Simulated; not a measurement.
# CaAlO4: from a guess to a relaxed structure, part 2 of 3

Where does this trial cell of CaAlO4 go when cell and atoms are let free?

DFT PBE, scalar-relativistic, plane waves, PAW. Earlier steps stand in the parts before.

## Step 5: Another rough relaxation

The end of the coarse run is made exact in the group found at a tolerance of 0.06 Å and reduced to its primitive cell.

The input, input.yaml:

```yaml
crystal:
  lattice:
    - [0.0, 3.2261629181, 3.2261629181]
    - [3.2261629181, 0.0, 3.2261629181]
    - [3.2261629181, 3.2261629181, 0.0]
  atoms:
    - { symbol: Ca, position: [0.0, 0.0, 0.0] }
    - { symbol: Al, position: [0.25, 0.25, 0.25] }
    - { symbol: O, position: [0.623208593, 0.623208593, 0.1303742211], spin: 0.3 }
    - { symbol: O, position: [0.623208593, 0.1303742211, 0.623208593], spin: 0.3 }
    - { symbol: O, position: [0.1303742211, 0.623208593, 0.623208593], spin: 0.3 }
    - { symbol: O, position: [0.623208593, 0.623208593, 0.623208593], spin: 0.3 }
basis:
  ecutwfc: 420
kpoints:
  mp_grid: { grid: [6, 6, 6] }
hamiltonian:
  xc: pbe
scf:
  occupations: { method: gaussian, width: 0.1 }
  lower_state_search: "off"
output:
  forces: true
  stress: true
  eigenvalues: true
  populations: true
magnetization:
  spin_polarized: true
relax:
  adjacent_minimum: "off"
  f_tol: 0.04
  max_steps: 70
  cell: { stress_tol: 0.4 }
```

Started as:

```bash
$ dft run input.yaml --threads 1 --pin off --max-ram 2560MiB --backend cpu --events-out ev --progress --plain --runs-dir out
```

The log of the run:

```text
Warning: RAYON_NUM_THREADS=1 ignored (pool sized by the plan → 1); use --threads N
Engine: dft, x86_64-unknown-linux-gnu
Pseudopotentials: kind: paw
Pseudopotential: Ca, paw, valence charge 10, recommended cutoff 420 eV (normal), Ca.paw
Pseudopotential: Al, paw, valence charge 3, recommended cutoff 420 eV (normal), Al.paw
Pseudopotential: O, paw, valence charge 6, recommended cutoff 420 eV (normal), O.paw
Functional definition: PBE
  parameter kappa = 0.804
  parameter beta = 0.06672455060314922
  exchange = pbe_x(kappa = kappa, mu = beta*pi^2/3)
  correlation = pbe_c(beta = beta)
Crystal: 6 atoms, lattice volume = 67.157 Å³
Basis set: ecut = 420 eV, 1363 PW (Γ), exchange–correlation on 64×64×64 points (8 copies of the dense FFT grid, shifted against one another)
Bands: 26, of which v1, the nominal top of the filled ones, is band 19 counted from 1 (18 counted from 0)
Symmetry: 24 space group operations
Space group: F-43m (ITA 216), of the structure as read, at distance tolerance 4.1e-5 Å
Magnetic group: BNS 216.74 (UNI 1576), of the structure as read, at distance tolerance 4.1e-5 Å
k-points: 16 of 216 (time reversal used)
Non-local potential: Ca, projectors of the file, l = 0: 3, l = 1: 2, l = 2: 2
Non-local potential: Al, projectors of the file, l = 0: 2, l = 1: 2, l = 2: 1
Non-local potential: O, projectors of the file, l = 0: 2, l = 1: 2, l = 2: 1
PAW form: soft (Blöchl's): semilocal exchange-correlation on the pseudo side does not see the compensation charge
PAW one-centre angular grid: Ca, 110 points (default); XC on 64 Gauss nodes
PAW one-centre angular grid: Al, 110 points (default); XC on 64 Gauss nodes
PAW one-centre angular grid: O, 110 points (default); XC on 64 Gauss nodes
Initial density: superposition of atomic densities (chi_scale 0.1, normalization cell, long waves kept (reshape's long-wave potential 0.00 eV rms))
Starting moments: Σ|m| = 1.2 μB on 4 of 6 sites
Initial wavefunctions: pseudopotential atomic-orbital guess
Functional: x = pbe(κ = 0.804, μ = 0.2195149727645171), c = pbe(β = 0.06672455060314922)
SCF iter   1: F=—  HF=-4618.861836 eV  |F-HF|=—  |Δ(HF+E_count)|=         —  Δρ=9.70e-2 (↑9.70e-2 ↓9.00e-2)  dr2=3.80e1  dr2_m=3.16e-2  M=0.696 μB ∫|m|=0.910 μB  β_m=0.30  ethr=3.10e-3  ⟨swp⟩=7.2  Hψ=4622  notcnv=0
preconditioner: auto → Kerker (q_TF=auto, 2.470 Å⁻¹)  [metal: Δε(μ)=0.021 eV  Ē_g=8.127 eV  σ=0.100 eV  W_gap=0.12  n_scr=14 (ndim 8)  ℏωp=24.4 eV  f_vac=0.000  D(μ)=4.30/eV (n_scr^D=58)]
spin=Collinear: Kerker preconditioning applied to the charge; magnetization (m = ρ↑ − ρ↓) channel mixes plain (no charge-response kernel on spin).
SCF iter   2: F=—  HF=-4614.262340 eV  |F-HF|=—  |Δ(HF+E_count)|=    4.60e0  Δρ=3.95e-2 (↑3.54e-2 ↓3.95e-2)  dr2=2.76e0  dr2_m=1.08e-1  M=0.318 μB ∫|m|=0.405 μB  β_m=0.30  ethr=3.10e-3  ⟨swp⟩=3.0  Hψ=1950  notcnv=0  defer=59
SCF iter   3: F=—  HF=-4613.767492 eV  |F-HF|=—  |Δ(HF+E_count)|=   4.95e-1  Δρ=2.63e-2 (↑2.14e-2 ↓2.63e-2)  dr2=1.29e0  dr2_m=5.86e-2  M=0.316 μB ∫|m|=0.381 μB  β_m=0.30  ethr=3.10e-3  ⟨swp⟩=2.4  Hψ=1054  notcnv=0  defer=62
SCF iter   4: F=—  HF=-4613.285867 eV  |F-HF|=—  |Δ(HF+E_count)|=   4.82e-1  Δρ=1.15e-2 (↑1.15e-2 ↓8.89e-3)  dr2=1.17e-1  dr2_m=1.54e-2  M=0.406 μB ∫|m|=0.452 μB  β_m=0.30  ethr=3.10e-3  ⟨swp⟩=3.5  Hψ=1748  notcnv=0  defer=60
SCF iter   5: F=—  HF=-4613.266698 eV  |F-HF|=—  |Δ(HF+E_count)|=   1.92e-2  Δρ=5.70e-3 (↑5.70e-3 ↓5.12e-3)  dr2=2.95e-2  dr2_m=1.28e-2  M=0.355 μB ∫|m|=0.399 μB  β_m=0.30  ethr=3.17e-4  ⟨swp⟩=2.4  Hψ=1151  notcnv=0  defer=52
SCF iter   6: F=—  HF=-4613.258803 eV  |F-HF|=—  |Δ(HF+E_count)|=   7.89e-3  Δρ=4.13e-3 (↑4.11e-3 ↓4.13e-3)  dr2=1.11e-3  dr2_m=9.68e-3  M=0.322 μB ∫|m|=0.362 μB  β_m=0.30  ethr=7.98e-5  ⟨swp⟩=2.2  Hψ=1302  notcnv=0  defer=52
Mixer restart at iter 6: flushing history
spin-set hold released at iteration 6 (site moments contracting): the magnetisation degrees of freedom join the quasi-Newton model from the next iteration; the mixer history was flushed
SCF iter   7: F=—  HF=-4613.261350 eV  |F-HF|=—  |Δ(HF+E_count)|=   2.55e-3  Δρ=3.68e-3 (↑3.66e-3 ↓3.68e-3)  dr2=7.56e-4  dr2_m=7.75e-3  M=0.289 μB ∫|m|=0.327 μB  β_m=0.33  ethr=2.99e-6  ⟨swp⟩=2.3  Hψ=999  notcnv=0  defer=52
SCF iter   8: F=—  HF=-4613.267144 eV  |F-HF|=—  |Δ(HF+E_count)|=   5.79e-3  Δρ=2.26e-3 (↑2.26e-3 ↓2.21e-3)  dr2=1.19e-4  dr2_m=3.01e-3  M=0.179 μB ∫|m|=0.208 μB  β_m=0.74  ethr=2.04e-6  ⟨swp⟩=2.0  Hψ=1373  notcnv=0  defer=52
SCF iter   9: F=—  HF=-4613.270500 eV  |F-HF|=—  |Δ(HF+E_count)|=   3.36e-3  Δρ=5.11e-4 (↑3.37e-4 ↓5.11e-4)  dr2=2.16e-5  dr2_m=9.56e-5  M=0.027 μB ∫|m|=0.038 μB  β_m=0.90  ethr=3.22e-7  ⟨swp⟩=3.2  Hψ=1622  notcnv=0  defer=52
SCF iter  10: F=—  HF=-4613.270623 eV  |F-HF|=—  |Δ(HF+E_count)|=   1.23e-4  Δρ=1.70e-4 (↑1.70e-4 ↓8.39e-5)  dr2=4.14e-6  dr2_m=9.10e-6  M=0.004 μB ∫|m|=0.011 μB  β_m=0.95  ethr=5.84e-8  ⟨swp⟩=2.0  Hψ=1427  notcnv=0  defer=52
SCF iter  11: F=—  HF=-4613.270638 eV  |F-HF|=—  |Δ(HF+E_count)|=   1.44e-5  Δρ=6.85e-5 (↑6.85e-5 ↓6.35e-5)  dr2=1.70e-6  dr2_m=2.44e-6  M=0.001 μB ∫|m|=0.005 μB  β_m=0.98  ethr=1.12e-8  ⟨swp⟩=2.1  Hψ=1262  notcnv=0  defer=52
SCF iter  12: F=—  HF=-4613.270643 eV  |F-HF|=—  |Δ(HF+E_count)|=   4.82e-6  Δρ=4.42e-5 (↑4.42e-5 ↓3.78e-5)  dr2=3.81e-6  dr2_m=1.42e-7  M=0.000 μB ∫|m|=0.001 μB  β_m=0.80  ethr=4.58e-9  ⟨swp⟩=2.0  Hψ=1253  notcnv=0  defer=52
iter 13 did not close the SCF: its close was put off for a magnetic moment that had not settled (scf_convergence_deferred on its scf_iter line)
SCF iter  13: F=-4613.270642 eV  HF=-4613.270642 eV  |F-HF|=4.67e-8  |Δ(HF+E_count)|=   5.23e-7  Δρ=8.56e-6 (↑8.29e-6 ↓8.56e-6)  dr2=3.90e-8  dr2_m=2.17e-8  M=0.000 μB ∫|m|=0.000 μB  β_m=0.90  ethr=2.70e-10  ⟨swp⟩=8.7  Hψ=3774  notcnv=0
iter 14 did not close the SCF: its close was put off for a magnetic moment that had not settled (scf_convergence_deferred on its scf_iter line)
SCF iter  14: F=-4613.270642 eV  HF=-4613.270642 eV  |F-HF|=8.00e-11  |Δ(HF+E_count)|=   7.51e-8  Δρ=2.06e-6 (↑1.32e-6 ↓2.06e-6)  dr2=5.43e-9  dr2_m=8.85e-10  M=0.000 μB ∫|m|=0.000 μB  β_m=0.95  ethr=1.05e-10  ⟨swp⟩=1.9  Hψ=2494  notcnv=0
iter 15 did not close the SCF: its close was put off for a magnetic moment that had not settled (scf_convergence_deferred on its scf_iter line)
SCF iter  15: F=-4613.270642 eV  HF=-4613.270642 eV  |F-HF|=2.85e-10  |Δ(HF+E_count)|=   2.21e-9  Δρ=6.65e-7 (↑6.65e-7 ↓2.50e-7)  dr2=4.60e-10  dr2_m=4.56e-11  M=0.000 μB ∫|m|=0.000 μB  β_m=0.98  ethr=1.47e-11  ⟨swp⟩=1.0  Hψ=2367  notcnv=0
SCF iter  16: F=-4613.270642 eV  HF=-4613.270642 eV  |F-HF|=1.09e-11  |Δ(HF+E_count)|=  8.00e-11  Δρ=1.83e-7 (↑1.26e-7 ↓1.83e-7)  dr2=3.44e-11  dr2_m=1.47e-12  M=-0.000 μB ∫|m|=0.000 μB  ethr=1.24e-12  ⟨swp⟩=1.0  Hψ=2087  notcnv=0
WARN: the starting moments were not kept: the SCF closed with an absolute magnetisation of 3.4e-6 μB, where they sum to 1.2 μB in size (4 sites). That is at most 0.1 of that sum. Measured as dr2_m measures the in/out step, that magnetisation stands 2.7e-12 eV from none, at or under the dr2_threshold of 1.0e-7 eV: it is no larger than a step whose dr2_m would equal this threshold. The system may hold no moment; this SCF shows only that its start led to no more than that. To try another start: raise the starting moments (crystal.atoms[].spin, magnetization.per_species, magnetization.initial_magnetization, or on a non-collinear deck that types none of these the spinor_matrix: blocks that start its atoms; where the total moment is fixed, keep their sum and leave initial_magnetization as it is; typed ones take the place of any that the run laid by itself, positive ones on a crystal's lanthanoids without a Hubbard term where scf.initial_density.shell_occupations: [] is typed) or, if the notice of its spin-set hold's release reads "site moments contracting" or "site moments show no strong build", lengthen the hold (scf.mixing.spin_hold: { on: { confirm: 4 } }). Each may lead to a state that holds a moment. A second SCF, from the converged charge density, with the starting moments and any scf.initial_density.shell_occupations laid on it anew, would have followed, and was not run: the deck does not ask for one (magnetization.retry_lost_moments is false, the default). To let it run, set magnetization.retry_lost_moments: true and run the deck again, where that key's refused combinations let it; where memory then withholds it, that run's warning says so.
SCF 1 converged in 16 iterations: F = -4613.270642 eV  dr2 = 3.44e-11
relax step   1: F+E_penalty+E_count = -4613.27064220 eV  Δ(F+E_penalty+E_count) = +0.000e0 eV  max|allowed force component| = 7.994e-2 eV/Å  Δτ_max = 0.0000 Å  P = -0.255 GPa  Ω = 67.157 Å³  (16 SCF iters, dr2 threshold 1.00e-7 eV, accepted)
Crystal: 6 atoms, lattice volume = 67.041 Å³
Initial density: handed on by an earlier stage of this run
Starting moments: Σ|m| = 1.2 μB on 4 of 6 sites; this step starts from the density that it was given
Initial wavefunctions: those handed on with the density
iter 1 solved again at ethr=1.80e-6 eV; its pass at ethr=3.10e-3 eV (dr2=6.65e-4 eV) is discarded
SCF iter   1: F=—  HF=-4613.273486 eV  |F-HF|=—  |Δ(HF+E_count)|=         —  Δρ=1.06e-3 (↑1.06e-3 ↓1.05e-3)  dr2=6.74e-4  dr2_m=4.24e-5  M=0.001 μB ∫|m|=0.003 μB  β_m=0.30  ethr=1.80e-6  ⟨swp⟩=1.0  Hψ=3300  notcnv=0
preconditioner: auto → none  [insulator: Δε(μ)=0.120 eV  Ē_g=12.485 eV  σ=0.100 eV  W_gap=0.54  n_scr=14 (ndim 8)  ℏωp=26.8 eV  f_vac=0.000  D(μ)=3.20/eV (n_scr^D=26)  ε∞_Penn≈5.6]
SCF iter   2: F=—  HF=-4613.273441 eV  |F-HF|=—  |Δ(HF+E_count)|=   4.54e-5  Δρ=7.54e-4 (↑7.35e-4 ↓7.54e-4)  dr2=2.41e-4  dr2_m=2.41e-5  M=0.001 μB ∫|m|=0.002 μB  β_m=0.45  ethr=1.80e-6  ⟨swp⟩=1.1  Hψ=845  notcnv=0
SCF iter   3: F=—  HF=-4613.273496 eV  |F-HF|=—  |Δ(HF+E_count)|=   5.58e-5  Δρ=3.71e-4 (↑3.57e-4 ↓3.71e-4)  dr2=2.30e-4  dr2_m=5.83e-6  M=0.001 μB ∫|m|=0.001 μB  β_m=0.38  ethr=6.50e-7  ⟨swp⟩=2.2  Hψ=1198  notcnv=0
SCF iter   4: F=—  HF=-4613.273467 eV  |F-HF|=—  |Δ(HF+E_count)|=   2.90e-5  Δρ=1.09e-4 (↑9.41e-5 ↓1.09e-4)  dr2=3.62e-6  dr2_m=1.65e-6  M=0.001 μB ∫|m|=0.001 μB  β_m=0.45  ethr=6.21e-7  ⟨swp⟩=2.0  Hψ=1164  notcnv=0
iter 5 did not close the SCF: its close was put off for a magnetic moment that had not settled (scf_convergence_deferred on its scf_iter line)
SCF iter   5: F=-4613.273470 eV  HF=-4613.273470 eV  |F-HF|=1.17e-7  |Δ(HF+E_count)|=   2.15e-6  Δρ=3.03e-5 (↑3.03e-5 ↓1.62e-5)  dr2=1.78e-7  dr2_m=2.40e-7  M=0.000 μB ∫|m|=0.000 μB  β_m=0.73  ethr=1.08e-9  ⟨swp⟩=2.1  Hψ=2561  notcnv=0
iter 6 did not close the SCF: its close was put off for a magnetic moment that had not settled (scf_convergence_deferred on its scf_iter line)
SCF iter   6: F=-4613.273470 eV  HF=-4613.273470 eV  |F-HF|=1.25e-9  |Δ(HF+E_count)|=   1.62e-7  Δρ=4.90e-6 (↑2.64e-6 ↓4.90e-6)  dr2=7.17e-9  dr2_m=7.71e-9  M=0.000 μB ∫|m|=0.000 μB  β_m=0.86  ethr=4.81e-10  ⟨swp⟩=1.5  Hψ=2254  notcnv=0
iter 7 did not close the SCF: its close was put off for a magnetic moment that had not settled (scf_convergence_deferred on its scf_iter line)
SCF iter   7: F=-4613.273470 eV  HF=-4613.273470 eV  |F-HF|=9.36e-10  |Δ(HF+E_count)|=   2.69e-9  Δρ=2.23e-6 (↑2.23e-6 ↓2.08e-6)  dr2=1.47e-10  dr2_m=2.77e-9  M=0.000 μB ∫|m|=0.000 μB  β_m=0.93  ethr=1.94e-11  ⟨swp⟩=1.0  Hψ=2170  notcnv=0
iter 8 did not close the SCF: its close was put off for a magnetic moment that had not settled (scf_convergence_deferred on its scf_iter line)
SCF iter   8: F=-4613.273470 eV  HF=-4613.273470 eV  |F-HF|=1.82e-11  |Δ(HF+E_count)|=   2.43e-9  Δρ=1.16e-6 (↑1.16e-6 ↓1.15e-6)  dr2=3.25e-10  dr2_m=7.12e-10  M=0.000 μB ∫|m|=0.000 μB  β_m=0.97  ethr=1.00e-12  ⟨swp⟩=1.0  Hψ=2392  notcnv=0
SCF iter   9: F=-4613.273470 eV  HF=-4613.273470 eV  |F-HF|=2.27e-10  |Δ(HF+E_count)|=  7.02e-10  Δρ=5.73e-7 (↑4.95e-7 ↓5.73e-7)  dr2=2.94e-10  dr2_m=1.00e-10  M=0.000 μB ∫|m|=0.000 μB  ethr=1.00e-12  ⟨swp⟩=1.0  Hψ=2387  notcnv=0
the starting moments were not kept: the SCF closed with an absolute magnetisation of 3.8e-5 μB, where they sum to 1.2 μB in size (4 sites). That is at most 0.1 of that sum. Measured as dr2_m measures the in/out step, that magnetisation stands 4.8e-10 eV from none, at or under the dr2_threshold of 4.0e-7 eV: it is no larger than a step whose dr2_m would equal this threshold.
SCF 2 converged in 9 iterations: F = -4613.273470 eV  dr2 = 2.94e-10
relax step   2: F+E_penalty+E_count = -4613.27346975 eV  Δ(F+E_penalty+E_count) = -2.828e-3 eV  max|allowed force component| = 1.302e-2 eV/Å  Δτ_max = 0.0068 Å  P = -0.031 GPa  Ω = 67.041 Å³  energy of the carried Pulay correction = +5.429e-4 eV  (9 SCF iters, dr2 threshold 3.99e-7 eV, accepted)
Initial wavefunctions: pseudopotential atomic-orbital guess (no wavefunctions were taken with the density)
iter 1 solved again at ethr=4.45e-6 eV; its pass at ethr=3.10e-3 eV (dr2=1.64e-3 eV) is discarded
SCF iter   1: F=—  HF=-4613.272931 eV  |F-HF|=—  |Δ(HF+E_count)|=         —  Δρ=7.87e-6 (↑7.87e-6 ↓7.79e-6)  dr2=2.47e-8  dr2_m=1.01e-10  M=0.000 μB ∫|m|=0.000 μB  β_m=0.30  ethr=4.45e-6  ⟨swp⟩=2.4  Hψ=5726  notcnv=0
eigensolver tolerance schedule: the retry pair's looser diagonalisation over-reported the residual by 66510.28 of it (diagonalisation noise at an unbounded share of the residual, at the tolerance the schedule requests for it); recorded, not acted on — ethr = c·dr2/N_el stays at c = 1.0e-1
preconditioner: auto → none  [insulator: Δε(μ)=0.121 eV  Ē_g=12.488 eV  σ=0.100 eV  W_gap=0.55  n_scr=14 (ndim 8)  ℏωp=26.8 eV  f_vac=0.000  D(μ)=3.21/eV (n_scr^D=26)  ε∞_Penn≈5.6]
SCF iter   2: F=—  HF=-4613.272934 eV  |F-HF|=—  |Δ(HF+E_count)|=   2.83e-6  Δρ=5.81e-6 (↑5.81e-6 ↓5.54e-6)  dr2=1.43e-8  dr2_m=8.03e-11  M=0.000 μB ∫|m|=0.000 μB  β_m=0.49  ethr=6.68e-11  ⟨swp⟩=2.9  Hψ=1912  notcnv=0
SCF iter   3: F=—  HF=-4613.272934 eV  |F-HF|=—  |Δ(HF+E_count)|=   1.49e-8  Δρ=3.10e-6 (↑2.84e-6 ↓3.10e-6)  dr2=1.37e-8  dr2_m=5.67e-11  M=0.000 μB ∫|m|=0.000 μB  β_m=0.49  ethr=3.87e-11  ⟨swp⟩=2.0  Hψ=1294  notcnv=0
SCF iter   4: F=-4613.272934 eV  HF=-4613.272934 eV  |F-HF|=1.31e-10  |Δ(HF+E_count)|=   4.39e-9  Δρ=1.11e-6 (↑8.32e-7 ↓1.11e-6)  dr2=1.07e-9  dr2_m=3.43e-11  M=0.000 μB ∫|m|=0.000 μB  ethr=1.04e-11  ⟨swp⟩=2.0  Hψ=2378  notcnv=0
the starting moments were not kept: the SCF closed with an absolute magnetisation of 2.3e-5 μB, where they sum to 1.2 μB in size (4 sites). That is at most 0.1 of that sum. Measured as dr2_m measures the in/out step, that magnetisation stands 1.8e-10 eV from none, at or under the dr2_threshold of 3.8e-9 eV: it is no larger than a step whose dr2_m would equal this threshold.
SCF 3 converged in 4 iterations: F = -4613.272934 eV  dr2 = 1.07e-9
relax step   3: F+E_penalty+E_count = -4613.27293380 eV  Δ(F+E_penalty+E_count) = +5.359e-4 eV  max|allowed force component| = 1.300e-2 eV/Å  Δτ_max = 0.0000 Å  P = -0.046 GPa  Ω = 67.041 Å³  stress off target by 4.58e-2 GPa  SCF on the basis re-selected at this cell (its energy is not comparable with the rows above)  (4 SCF iters)
basis re-selected at this cell: Δ(F+E_penalty+E_count) = +5.359e-4 eV, ΔP = -0.015 GPa vs the last step (what re-selecting the basis moved, of the pressure what is left beyond the Pulay correction that the steps carried, after the strain that the cell walked since its last selection, with what the two solves' SCF thresholds leave and, on support functions, any second-order correction that the steps lacked; it is no measure of the basis error at this ecutwfc). This SCF's stress stands 4.58e-2 GPa from its target on what of the cell is left free (relax.cell.stress_tol is 4.00e-1 GPa) and its largest allowed force component is 1.30e-2 eV/Å (relax.f_tol is 4.00e-2 eV/Å): within both
SCF converged after 4 iterations
Magnetization: 0.0000 μB (18.5000 up, 18.5000 down)
Absolute magnetization: 0.0000 μB (∫|ρ↑−ρ↓|, with the PAW one-centre terms)
Spin contamination: 0.0000 ħ² per cell (⟨S²⟩ above its minimum at these occupations)
Per-site moments (μB) at R_I (Å): [(-4.1848982856612267e-7, 1.1047752822991015), (-9.338999388815177e-7, 1.1009319084052647), (4.961471397286364e-6, 0.9224431137355599), (4.961471397384939e-6, 0.9224431137355599), (4.96147139724057e-6, 0.9224431137355599), (4.96147139737989e-6, 0.9224431137355599)]
Free energy (F): -4613.272934 eV
Harris-Foulkes:  -4613.272934 eV  (|F-HF|=1.31e-10)
Internal energy: -4613.256884 eV  (E = F + TS)
E sigma→0 (E₀):  -4613.264909 eV
Entropy (-TS):   -0.016050 eV (-2.675 meV/atom)
Fermi energy:    7.901553 eV
--- Per-component energies (eV) ---
  E_band       = -116.088445
  E_kinetic    = 980.419526
  E_local      = -1872.103744  (includes V_loc(G=0)·N_el)
  E_nonlocal   = 267.992902
  E_hartree    = 640.342994
  E_xc         = -467.321690
  E_vxc        = -570.337705  (∫ρ·V_xc dr)
  E_paw        = -1950.808878  (= ΣΔE_a)
  E_vpaw       = -202.753212  (= ΣTr[D̂ρ^β])
  E_aug_tail   = 0.008800  (compensation charges beyond the density's cutoff)
  E_ewald      = -2211.786793
  E_smearing   = -0.016050  (= −TS)
  E_closure    = 0.000000  (closes the sum)
  Σ components = -4613.272934   (vs F -4613.272934, Δ=0.00e0)
--- Forces (eV/Å), atoms counted from 1 ---
  atom   1  Ca    -0.00000000    -0.00000000     0.00000000
  atom   2  Al    -0.00000000     0.00000000    -0.00000000
  atom   3  O      0.01299888     0.01299888    -0.01299888
  atom   4  O      0.01299888    -0.01299888     0.01299888
  atom   5  O     -0.01299888     0.01299888     0.01299888
  atom   6  O     -0.01299888    -0.01299888    -0.01299888
  max |Σ_I F_I| component: 5.38e-17 eV/Å
--- Stress (GPa, compression-positive) ---
       -0.045849       0.000000       0.000000
        0.000000      -0.045849       0.000000
        0.000000      -0.000000      -0.045849
  P = ⅓ Tr σ = -0.0458 GPa (-0.458 kbar)
--- Band table (eV; the first three rows and the last of 32) ---
  k-point 0 ↑: bands = ["-32.1723", "-13.2379", "-13.2379", "-13.2379", "-11.6155", "-8.4284", "-8.4284", "-8.4284", "1.4417", "2.7844", "2.7844", "2.7844", "3.8699", "3.8699", "5.2306", "7.8494", "7.8494", "7.8494", "8.6210", "8.6210", "8.6210", "10.8863", "10.8863", "10.8863", "14.2638", "14.2638"]
  k-point 1 ↑: bands = ["-32.1715", "-13.3100", "-13.2401", "-13.2401", "-11.4190", "-8.6470", "-8.4428", "-8.4428", "1.7285", "2.5120", "2.9165", "2.9165", "4.0059", "4.0059", "5.8497", "7.4891", "7.4891", "7.8566", "8.2779", "8.5871", "8.5871", "10.5693", "11.0443", "11.0443", "14.1558", "14.1558"]
  k-point 2 ↑: bands = ["-32.1698", "-13.4276", "-13.2445", "-13.2445", "-10.9698", "-9.1563", "-8.4713", "-8.4713", "1.8099", "2.9037", "3.1796", "3.1796", "4.4605", "4.4605", "6.3005", "6.5492", "6.5492", "7.7463", "7.8700", "8.5659", "8.5659", "10.6138", "11.4381", "11.4381", "13.8802", "13.8802"]
  k-point 15 ↓: bands = ["-32.1678", "-13.3888", "-13.3038", "-13.3021", "-10.3620", "-9.8613", "-8.5315", "-8.4696", "1.8717", "3.1592", "3.6746", "3.9610", "5.0088", "5.3392", "5.3966", "5.5506", "6.6449", "6.7561", "8.0019", "8.1693", "8.5948", "10.8031", "11.7507", "12.4179", "13.5594", "14.0241"]
--- Relaxed structure (2 steps of the walk, 2 accepted, 1 SCFs on fresh bases) ---
  F+E_penalty+E_count = -4613.27293380 eV   max|allowed force component| = 1.300e-2 eV/Å   (the final SCF, on the basis selected at the relaxed cell)
  cell:  # Å, volume = 67.0408 Å³
    - [-8.916901057567282e-34, 3.2243075367886043, 3.2243075367886043]
    - [3.2243075367886043, -2.2674405546385377e-33, 3.2243075367886043]
    - [3.2243075367886043, 3.2243075367886043, -1.8852876521713686e-33]
  atoms:
    - { symbol: Ca, position: [-2.2051579323085466e-17, -2.1984366215749642e-17, -2.1939557477525755e-17] }
    - { symbol: Al, position: [0.25, 0.25, 0.25] }
    - { symbol: O, position: [0.6226038738624229, 0.6226038738624229, 0.13218837841273112] }
    - { symbol: O, position: [0.6226038738624229, 0.13218837841273112, 0.6226038738624229] }
    - { symbol: O, position: [0.13218837841273112, 0.6226038738624229, 0.6226038738624229] }
    - { symbol: O, position: [0.6226038738624229, 0.6226038738624229, 0.6226038738624229] }
--- Löwdin populations: 6 sites ---
  site symbol       q [e]    m [muB]
     0     Ca      8.2292    -0.0000
     1     Al      2.5467    -0.0000
     2      O      6.4636     0.0000
     3      O      6.4636     0.0000
     4      O      6.4636     0.0000
     5      O      6.4636     0.0000
  spilling = 0.009990 (of n_electrons = 37.000000)
```

Wall time 14 s (1 thread of Intel Xeon 6975P-C (Granite Rapids), shared host); peak memory 0.41 GiB.

The steps of the relaxation:

| step | energy from step 1 (eV/cell) | largest force component (eV/Å) | pressure (GPa) | volume (Å³) |
| --- | --- | --- | --- | --- |
| 1 | 0.0000 | 0.0799 | -0.26 | 67.16 |
| 2 | -0.0028 | 0.0130 | -0.03 | 67.04 |
| 3 | -0.0023 | 0.0130 | -0.05 | 67.04 |

Step 1 is the start. Step 3 repeats the geometry before it on a plane-wave basis chosen anew for that cell, so its energy need not be comparable with the rows above.

Lengths and angles in the start's conventional setting:

|  | before | after | change |
| --- | --- | --- | --- |
| a (Å) | 6.452 | 6.449 | -0.1 % |
| b (Å) | 6.452 | 6.449 | -0.1 % |
| c (Å) | 6.452 | 6.449 | -0.1 % |
| volume (Å³/atom) | 11.19 | 11.17 | -0.2 % |
| shortest distance (Å) | 2.249 | 2.236 | -0.5 % |
| space group (0.01 Å) | F-43m | F-43m | same |

Forces and stress were held to the start's 24 operations: a distortion of lower symmetry was not tested.

By site:

| atom | Löwdin electrons |
| --- | --- |
| Ca1 | 8.23 |
| Al2 | 2.55 |
| O3 | 6.46 |
| O4 | 6.46 |
| O5 | 6.46 |
| O6 | 6.46 |

The Löwdin counts miss 0.37 of the 37 electrons, which the atomic orbitals do not span, so they are no charges.

[end of part 2 of 3]
